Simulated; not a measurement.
# SiC: densities and their differences

Aim: see in SiC how the density differs from that of free atoms, which states sit where, where a hole goes, where an added electron goes, how the density follows a moved atom, how compression changes the bonding charge and how the functional moves the density. The geometry is as listed and is not relaxed.

Method: DFT PBE, scalar-relativistic, plane waves, PAW.

**1. The starting structure**

It takes space group P6_3mc (No. 186, hexagonal). Conventional cell: a = 3.076 Å, b = 3.076 Å, c = 5.048 Å, α = 90.00°, β = 90.00°, γ = 120.00°. Si (site symmetry 3m) has 4 C at 1.87 to 1.94 Å as nearest neighbours. Around C (site symmetry 3m) lie 4 Si at 1.87 to 1.94 Å.

Coordinates:

```
CELL_PARAMETERS angstrom
3.07600 0.00000 0.00000
-1.53800 2.66389 0.00000
0.00000 0.00000 5.04800
ATOMIC_POSITIONS crystal
Si 0.33333 0.66667 0.00000
Si 0.66667 0.33333 0.50000
C 0.33333 0.66667 0.38500
C 0.66667 0.33333 0.88500
```

The structure comes from the Crystallography Open Database.

**2. The base run**

input.yaml

```yaml
crystal:
  lattice:
    - [3.076, 0.0, 0.0]
    - [-1.538, 2.663894142, 0.0]
    - [0.0, 0.0, 5.048]
  atoms:
    - { symbol: Si, position: [0.3333333333, 0.6666666667, 0.0] }
    - { symbol: Si, position: [0.6666666667, 0.3333333333, 0.5] }
    - { symbol: C, position: [0.3333333333, 0.6666666667, 0.385] }
    - { symbol: C, position: [0.6666666667, 0.3333333333, 0.885] }
basis:
  ecutwfc: 420
  fft_grid_basis: typed
kpoints:
  mp_grid: { grid: [12, 12, 8] }
hamiltonian:
  xc: pbe
scf:
  occupations: { method: gaussian, width: 0.05 }
output:
  forces: true
  stress: true
  eigenvalues: true
  bader: true
  write_density: true
  volumetric_format: npy
  elf: true
```

Started as:

```
$ dft run input.yaml --threads 2 --pin off --max-ram 4096MiB --backend cpu --events-out ev --progress --plain --runs-dir out
```

What it wrote, cut to the lines that bear on the results:

```text
Warning: RAYON_NUM_THREADS=2 ignored (pool sized by the plan → 2); use --threads N
[...]
Pseudopotentials: kind: paw
Pseudopotential: Si, paw, valence charge 4, recommended cutoff 420 eV (normal), Si.paw
Pseudopotential: C, paw, valence charge 4, recommended cutoff 420 eV (normal), C.paw
Functional definition: PBE
[...]
Crystal: 4 atoms, lattice volume = 41.364 Å³
Basis set: ecut = 420 eV, 785 PW (Γ), exchange–correlation on 48×48×72 points (8 copies of the dense FFT grid, shifted against one another)
Bands: 12, of which v1, the nominal top of the filled ones, is band 8 counted from 1 (7 counted from 0)
Symmetry: 12 space group operations
Space group: P63mc (ITA 186), of the structure as read, at distance tolerance 3.5e-5 Å
[...]
  atom   2  Si     0.00000000     0.00000000     0.75263194
  atom   3  C     -0.00000000    -0.00000000    -0.75263389
  atom   4  C     -0.00000000     0.00000000    -0.75263389
[...]
--- Stress (GPa, compression-positive) ---
        5.317849       0.000000       0.000000
        0.000000       5.317849       0.000000
        0.000000       0.000000       0.452697
  P = ⅓ Tr σ = 3.6961 GPa (36.961 kbar)
--- Band table (eV; the first three rows and the last of 95) ---
  k-point 0: bands = ["-5.9424", "-2.4407", "1.0908", "8.2268", "8.2268", "9.5067", "9.5067", "9.7835", "14.4013", "15.7942", "16.2903", "16.2903"]
[...]
--- Bader charges: 4 sites ---
  site symbol  charge [e]  shift [e]
     0     Si      2.7821     0.0161
     1     Si      2.7821     0.0161
     2      C     -2.7821     0.0161
     3      C     -2.7821     0.0161
  estimated error of the sums over rays = 6.4e-4 e
```

It took 30 s on 2 threads of AMD EPYC 7R43 (Zen 3), shared host; peak memory 0.41 GiB.

**3. The fields of the base run**

Density in a lattice plane of the grid's cell (edges 3.08 and 5.05 Å, at 0.333 of the third edge), which holds Si and C.

Ten even steps from ' ' (0.07 e/Å³) to '@' (1.81 e/Å³):
```
::......::--==**%%@@@@%%**==
::........--++##@@@@@@@@**==
::..  ....::==##@@@@@@%%**--
..        ..--++##%%%%**==::
          ..::--++****==::..
            ..::--====--::..
            ..::::----::....
          ..................
................        ....
::......::::::..        ..::
::::::::::::::..      ..::::
::::::::::::::::..    ..::::
::::::::::::................
..............          ....
  ......                    
                            
                            
              ............  
..............::::::::::::..
::........::--==++++++++==::
```
Columns run along the first of these edges and rows up along the second, over one cell in 14 and 20 even steps from the bottom left corner. Atoms in the plane (fractional): Si at (0.67, 0.50), C at (0.67, 0.89).

ELF in the same plane.

Ten even steps from '0' (0.05) to '9' (0.92):
```
86447998533689
86347887300489
74235787301478
53113677766777
31002478999986
20001368999975
20001247899864
32222333455433
55555541122125
87777863243147
88778874211268
87778885201368
77667775312367
55555543211245
34554321000012
23443210000001
22332111000011
32222333333333
54224677666776
85346888767888
```
Columns run along the first of these edges and rows up along the second, over one cell in 14 and 20 even steps from the bottom left corner. Atoms in the plane (fractional): Si at (0.67, 0.50), C at (0.67, 0.89).

Both are smooth fields of the valence electrons: close to the nuclei they are not physical.

The highest ELF values outside the cores: 0.92 on the C–Si line, 0.9 Å from C.

The reference for the deformation density is the superposition of neutral spherical atoms (taken from a run stopped after its first cycle, not shown).

Deformation density: the crystal less neutral atoms. These are valence pseudo-densities (PAW): inside the atomic spheres they are not the true ones.

Deformation density in a lattice plane of the grid's cell (edges 3.08 and 5.05 Å, at 0.333 of the third edge), which holds Si and C.

Ten even steps from ' ' (-155 × 10⁻³ e/Å³) to '@' (256.80 × 10⁻³ e/Å³):
```
++--::::==**%%%%******##%%##
++--::::==**####%%@@@@######
==--::::--++++++**%%%%**++++
----::::--==++++**%%##**++==
--::::::----==**%%@@@@##++==
::::::::::--==++##@@%%##++--
::::::::::::::--++****==--::
::::::::::::....::----::....
----------::....::::::....::
============--::::----::::--
++++++++++++==--::::::::--++
++++====++++==--..    ..--++
============--::      ..--==
--------------::..    ..::--
------------::::......::::--
::--------::::::::::::::::::
::::::::::::::::::::::::::::
::........::----------------
--..    ::--======----======
==::....--++****++====++****
```
Columns run along the first of these edges and rows up along the second, over one cell in 14 and 20 even steps from the bottom left corner. Atoms in the plane (fractional): Si at (0.67, 0.50), C at (0.67, 0.89).

C–Si (1.87 Å): Δρ is +0.28 e/Å³ at the midpoint, with a peak of 0.31 e/Å³ 0.7 Å from C: charge gathers in the bond, as in covalent bonding. C–Si (1.94 Å): Δρ is +0.23 e/Å³ at the midpoint, with a peak of 0.26 e/Å³ 0.8 Å from C: a build-up of bond charge, the mark of a shared pair. Outside the cores the largest gain is 0.3 e/Å³, 0.8 Å from a C nucleus, and the largest loss 0.15 e/Å³, at the edge of the Si core regions. The rearranged charge, half the integral of |Δρ|, is about 0.33 e an atom. Bader charges: Si +2.78 and C −2.78 e.

Metal or insulator at this level?

It is gapped, with a Kohn–Sham gap of 2.3 eV on the k-point mesh.

**4. Energy-resolved densities and projections**

The windows are set from the levels of the base run, in eV from its Fermi level.

input.yaml, as its differences from that of step 2:

```diff
@@ -19,9 +19,27 @@
   occupations: { method: gaussian, width: 0.05 }
+  n_extra_bands: 6
 output:
   forces: true
-  stress: true
+  stress: false
   eigenvalues: true
-  bader: true
-  write_density: true
+  bader: false
+  write_density: false
   volumetric_format: npy
-  elf: true
+  band_densities:
+    - { e_range: [-1.76, -1.15] }
+    - { e_range: [1.15, 1.76] }
+    - { e_range: [-9.87, -6.96] }
+    - { e_range: [-6.96, -4.06] }
+    - { e_range: [-9.88, -1.13] }
+    - { e_range: [-16.92, -11.61] }
+  dos:
+    e_range: [-30, 8]
+    de: 0.02
+    method: { smearing: { sigma: 0.03, scheme: gaussian } }
+    projected: { site_lists: { C: [C], Si: [Si] } }
+checkpoint:
+  read: start.run
+  write: ck
+  compress: false
+  write_wavefunctions: false
+  write_every: 100000
```

Started as:

```
$ dft run input.yaml --threads 2 --pin off --max-ram 4096MiB --backend cpu --events-out ev --progress --plain --runs-dir out
```

What it wrote, cut to the lines that bear on the results:

```text
Warning: RAYON_NUM_THREADS=2 ignored (pool sized by the plan → 2); use --threads N
scf.n_extra_bands = 6 over 8 filled bands (N_el = 16.0): the run solves 14 bands
[...]
[... 4 set-up lines as earlier in the session ...]
[...]
Crystal: 4 atoms, lattice volume = 41.364 Å³
[...]
  e_range: [-1.76, -1.15]                       0.178819             1.7e-6           0
  e_range: [1.15, 1.76]                         0.098958             1.9e-4           0
  e_range: [-9.87, -6.96]                       3.192708             2.3e-6           0
  e_range: [-6.96, -4.06]                       4.463542             2.3e-6           0
  e_range: [-9.88, -1.13]                      12.000000             2.3e-6           0
  e_range: [-16.92, -11.61]                     4.000000             2.3e-6           0
```

It took 3.4 s on 2 threads of AMD EPYC 7R43 (Zen 3), shared host; peak memory 0.41 GiB.

```csv
window (eV from the valence-band maximum),what it holds,electrons a cell,main Löwdin character
−15.8 to −10.4 eV,a separate group of bands,4.00,"C 2s (45 %), Si 3p (30 %) and Si 3s (20 %)"
−8.7 to 0.0 eV,the whole upper valence band,12.00,"C 2p (65 %), Si 3p (25 %) and Si 3s (10 %)"
−8.7 to −5.8 eV,the lower third of the upper valence band,3.19,"C 2p (50 %), Si 3s (20 %) and Si 3p (20 %)"
−5.8 to −2.9 eV,the middle third of the upper valence band,4.46,C 2p (60 %) and Si 3p (30 %)
−0.6 to 0.0 eV,the top of the valence band,0.18,C 2p (90 %) and Si 3p (10 %)
+2.3 to +2.9 eV,the bottom of the conduction band,0.10,"Si 3p (55 %), C 2s (15 %) and Si 3s (15 %)"
```

Density of the top of the valence band, scaled to one electron a cell, in a lattice plane of the grid's cell (edges 3.08 and 5.05 Å, at 0.333 of the third edge), which holds Si and C.

Ten even steps from ' ' (0.28 × 10⁻³ per Å³) to '@' (238.47 × 10⁻³ per Å³):
```
..        ..::==**@@%%**--::
..        ..::==**@@%%++--::
          ..::==##@@@@++--..
            ..--**@@%%++--..
            ..::==****==::..
              ..--====::..  
              ..::::::..    
                ......      
                            
  ........                  
............              ..
............                
    ....                    
                            
                            
                            
                            
                            
            ....::::::....  
          ..::--==++++==::..
```
Columns run along the first of these edges and rows up along the second, over one cell in 14 and 20 even steps from the bottom left corner. Atoms in the plane (fractional): Si at (0.67, 0.50), C at (0.67, 0.89).

Löwdin projections on the PAW files' atomic orbitals give C 2p (90 %) and Si 3p (10 %). In space (atomic cells sized by Bader volumes) the density divides as C about 90 % and Si about 10 %. 

**5. Removing 0.2 electron a cell**

A uniform background keeps the cell neutral, and the atoms stay fixed.

input.yaml, as its differences from that of step 2:

```diff
@@ -10,2 +10,3 @@
     - { symbol: C, position: [0.6666666667, 0.3333333333, 0.885] }
+total_charge: 0.2
 basis:
@@ -26,2 +27 @@
   volumetric_format: npy
-  elf: true
```

Started as:

```
$ dft run input.yaml --threads 2 --pin off --max-ram 4096MiB --backend cpu --events-out ev --progress --plain --runs-dir out
```

What it wrote:

```text
Warning: RAYON_NUM_THREADS=2 ignored (pool sized by the plan → 2); use --threads N
Engine: dft, x86_64-unknown-linux-gnu
[... 4 set-up lines as earlier in the session ...]
  parameter kappa = 0.804
  parameter beta = 0.06672455060314922
  exchange = pbe_x(kappa = kappa, mu = beta*pi^2/3)
  correlation = pbe_c(beta = beta)
Crystal: 4 atoms, lattice volume = 41.364 Å³
Basis set: ecut = 420 eV, 785 PW (Γ), exchange–correlation on 48×48×72 points (8 copies of the dense FFT grid, shifted against one another)
Bands: 12, of which v1, the nominal top of the filled ones, is band 8 counted from 1 (7 counted from 0)
[... 2 set-up lines as earlier in the session ...]
k-points: 95 of 1152 (time reversal used)
Non-local potential: Si, projectors of the file, l = 0: 2, l = 1: 2, l = 2: 2
Non-local potential: C, projectors of the file, l = 0: 2, l = 1: 2, l = 2: 1
PAW form: soft (Blöchl's): semilocal exchange-correlation on the pseudo side does not see the compensation charge
PAW one-centre angular grid: Si, 110 points (default); XC on 64 Gauss nodes
PAW one-centre angular grid: C, 110 points (default); XC on 64 Gauss nodes
Initial density: superposition of atomic densities (neutral atoms scaled as one to the charged cell's electrons: chi_scale 0, normalization atom), corrected by the library's trained network
Initial wavefunctions: pseudopotential atomic-orbital guess
Functional: x = pbe(κ = 0.804, μ = 0.2195149727645171), c = pbe(β = 0.06672455060314922)
SCF iter   1: F=—  HF=-1776.128000 eV  |F-HF|=—  |Δ(HF+E_count)|=         —  Δρ=3.09e-3  dr2=2.64e-3  ethr=1.77e-3  ⟨swp⟩=5.2  Hψ=7498  notcnv=0
preconditioner: auto → none  [metal: Δε(μ)=0.046 eV  Ē_g=11.906 eV  σ=0.050 eV  W_gap=0.47  n_scr=2 (ndim 8)  ℏωp=22.9 eV  f_vac=0.000  D(μ)=0.81/eV (n_scr^D=2)  sad-step TF]
SCF iter   2: F=—  HF=-1776.128154 eV  |F-HF|=—  |Δ(HF+E_count)|=   1.55e-4  Δρ=1.52e-3  dr2=6.42e-4  ethr=1.67e-5  ⟨swp⟩=2.1  Hψ=2425  notcnv=0
SCF iter   3: F=—  HF=-1776.128246 eV  |F-HF|=—  |Δ(HF+E_count)|=   9.20e-5  Δρ=1.34e-4  dr2=4.77e-6  ethr=4.06e-6  ⟨swp⟩=2.0  Hψ=1707  notcnv=0
SCF iter   4: F=—  HF=-1776.128226 eV  |F-HF|=—  |Δ(HF+E_count)|=   2.02e-5  Δρ=3.68e-5  dr2=2.24e-7  ethr=3.02e-8  ⟨swp⟩=2.0  Hψ=1855  notcnv=0
iter 5 did not close the SCF: its close was put off for the readings that it lacked (scf_convergence_deferred on its scf_iter line)
SCF iter   5: F=-1776.128226 eV  HF=-1776.128226 eV  |F-HF|=5.28e-11  |Δ(HF+E_count)|=   2.22e-7  Δρ=1.01e-5  dr2=2.68e-8  ethr=1.42e-9  ⟨swp⟩=2.1  Hψ=1707  notcnv=0
SCF iter   6: F=-1776.128226 eV  HF=-1776.128226 eV  |F-HF|=1.92e-10  |Δ(HF+E_count)|=   5.09e-9  Δρ=1.57e-6  dr2=7.29e-10  ethr=1.69e-10  ⟨swp⟩=2.2  Hψ=4117  notcnv=0
SCF 1 converged in 6 iterations: F = -1776.128226 eV  dr2 = 7.29e-10
SCF converged after 6 iterations
Free energy (F): -1776.128226 eV
Harris-Foulkes:  -1776.128226 eV  (|F-HF|=1.92e-10)
Internal energy: -1776.127270 eV  (E = F + TS)
E sigma→0 (E₀):  -1776.127748 eV
Entropy (-TS):   -0.000956 eV (-0.239 meV/atom)
Fermi energy:    9.090708 eV
--- Per-component energies (eV) ---
  E_band       = 55.308406
  E_kinetic    = 267.378698
  E_local      = -209.568395  (includes V_loc(G=0)·N_el)
  E_nonlocal   = 103.099907
  E_hartree    = 64.138678
  E_xc         = -208.703252
  E_vxc        = -215.745642  (∫ρ·V_xc dr)
  E_paw        = -1223.902048  (= ΣΔE_a)
  E_vpaw       = -18.133801  (= ΣTr[D̂ρ^β])
  E_aug_tail   = 0.000027  (compensation charges beyond the density's cutoff)
  E_ewald      = -568.570884
  E_smearing   = -0.000956  (= −TS)
  E_closure    = -0.000000  (closes the sum)
  E_deformation_potential = 3.616274  (in the stress; not in F)
  Σ components = -1776.128226   (vs F -1776.128226, Δ=0.00e0)
--- Forces (eV/Å), atoms counted from 1 ---
  atom   1  Si     0.00000000    -0.00000000     0.65151377
  atom   2  Si     0.00000000     0.00000000     0.65151377
  atom   3  C     -0.00000000    -0.00000000    -0.65152126
  atom   4  C      0.00000000     0.00000000    -0.65152126
  max |Σ_I F_I| component: 1.50e-5 eV/Å
--- Stress (GPa, compression-positive) ---
       10.105152      -0.000000       0.000000
        0.000000      10.105152       0.000000
       -0.000000       0.000000       3.552372
  P = ⅓ Tr σ = 7.9209 GPa (79.209 kbar)
--- Band table (eV; the first three rows and the last of 95) ---
  k-point 0: bands = ["-5.9425", "-2.4653", "1.1034", "8.1833", "8.1833", "9.4493", "9.4493", "9.7158", "14.4150", "15.7930", "16.3394", "16.3394"]
  k-point 1: bands = ["-5.8667", "-2.7752", "1.5386", "8.2248", "8.2248", "9.2661", "9.3931", "9.3931", "14.4858", "16.1382", "16.3631", "16.3631"]
  k-point 2: bands = ["-5.6404", "-3.4317", "2.5669", "8.1663", "8.3458", "8.3458", "9.2376", "9.2376", "14.6967", "16.4582", "16.4582", "16.6465"]
  k-point 94: bands = ["-1.1749", "-1.1749", "1.8529", "1.8529", "3.9457", "3.9457", "7.9877", "7.9877", "14.6309", "14.6309", "15.7941", "15.7941"]
--- Bader charges: 4 sites ---
  site symbol  charge [e]  shift [e]
     0     Si      2.7872     0.0158
     1     Si      2.7872     0.0158
     2      C     -2.6872     0.0158
     3      C     -2.6872     0.0158
  estimated error of the sums over rays = 5.9e-4 e
```

Run time: 27 s. Hardware: 2 threads of AMD EPYC 7R43 (Zen 3), shared host; peak memory 0.4 GiB.

Change of density for each electron removed.

Density after less before, for each carrier, in a lattice plane of the grid's cell (edges 3.08 and 5.05 Å, at 0.333 of the third edge), which holds Si and C.

Values in 10⁻³ per Å³, 12 rows by 8 columns:
```
 -31.54  -19.68  -22.82  -35.49  -43.83  -93.85  -72.01  -41.69
 -23.11  -13.95  -16.16  -27.18  -41.86 -106.71  -80.63  -36.33
 -18  -10.22  -11.85  -23.39  -49.69  -86.48  -76.01  -38.83
 -14.04   -9.55  -10.41  -17.89  -38.52  -64.03  -57.17  -30.03
 -18.70  -17.63  -17.85  -19.37  -19.64  -24.96  -22.73  -19.81
 -32.43  -30.93  -31.30  -32.34  -19.98   -7.95   -9.82  -26.37
 -31.54  -29.33  -29.84  -32.23  -25.29  -12.63  -15.45  -29.52
 -23.11  -24.03  -23.77  -22.77  -20.90  -17.55  -18.47  -21.74
 -18  -23.22  -21.89  -16.05  -12  -10.57  -10.85  -13.05
 -14.04  -18.84  -17.59  -12.39   -9.50   -9.27   -9.26  -10.11
 -18.70  -17.08  -17.50  -19.51  -22.55  -25.91  -24.99  -21.42
 -32.43  -21.50  -24.41  -36.31  -49.63  -71.56  -64.50  -44.51
```
Columns run along the first of these edges and rows up along the second, over one cell in 8 and 12 even steps from the bottom left corner. Atoms in the plane (fractional): Si at (0.67, 0.50), C at (0.67, 0.89).

Describe the change of density.

- In space (atomic cells sized by Bader volumes, not orbital character) the change of density that the hole brings, screening included, divides as C about 85 % and Si about 15 %; this need not match the band edge's orbital character.
- Outside the cores it is densest at the edge of the C core regions.
- There is almost no counter-flow of charge.

(Continued in part 2 of 3.)
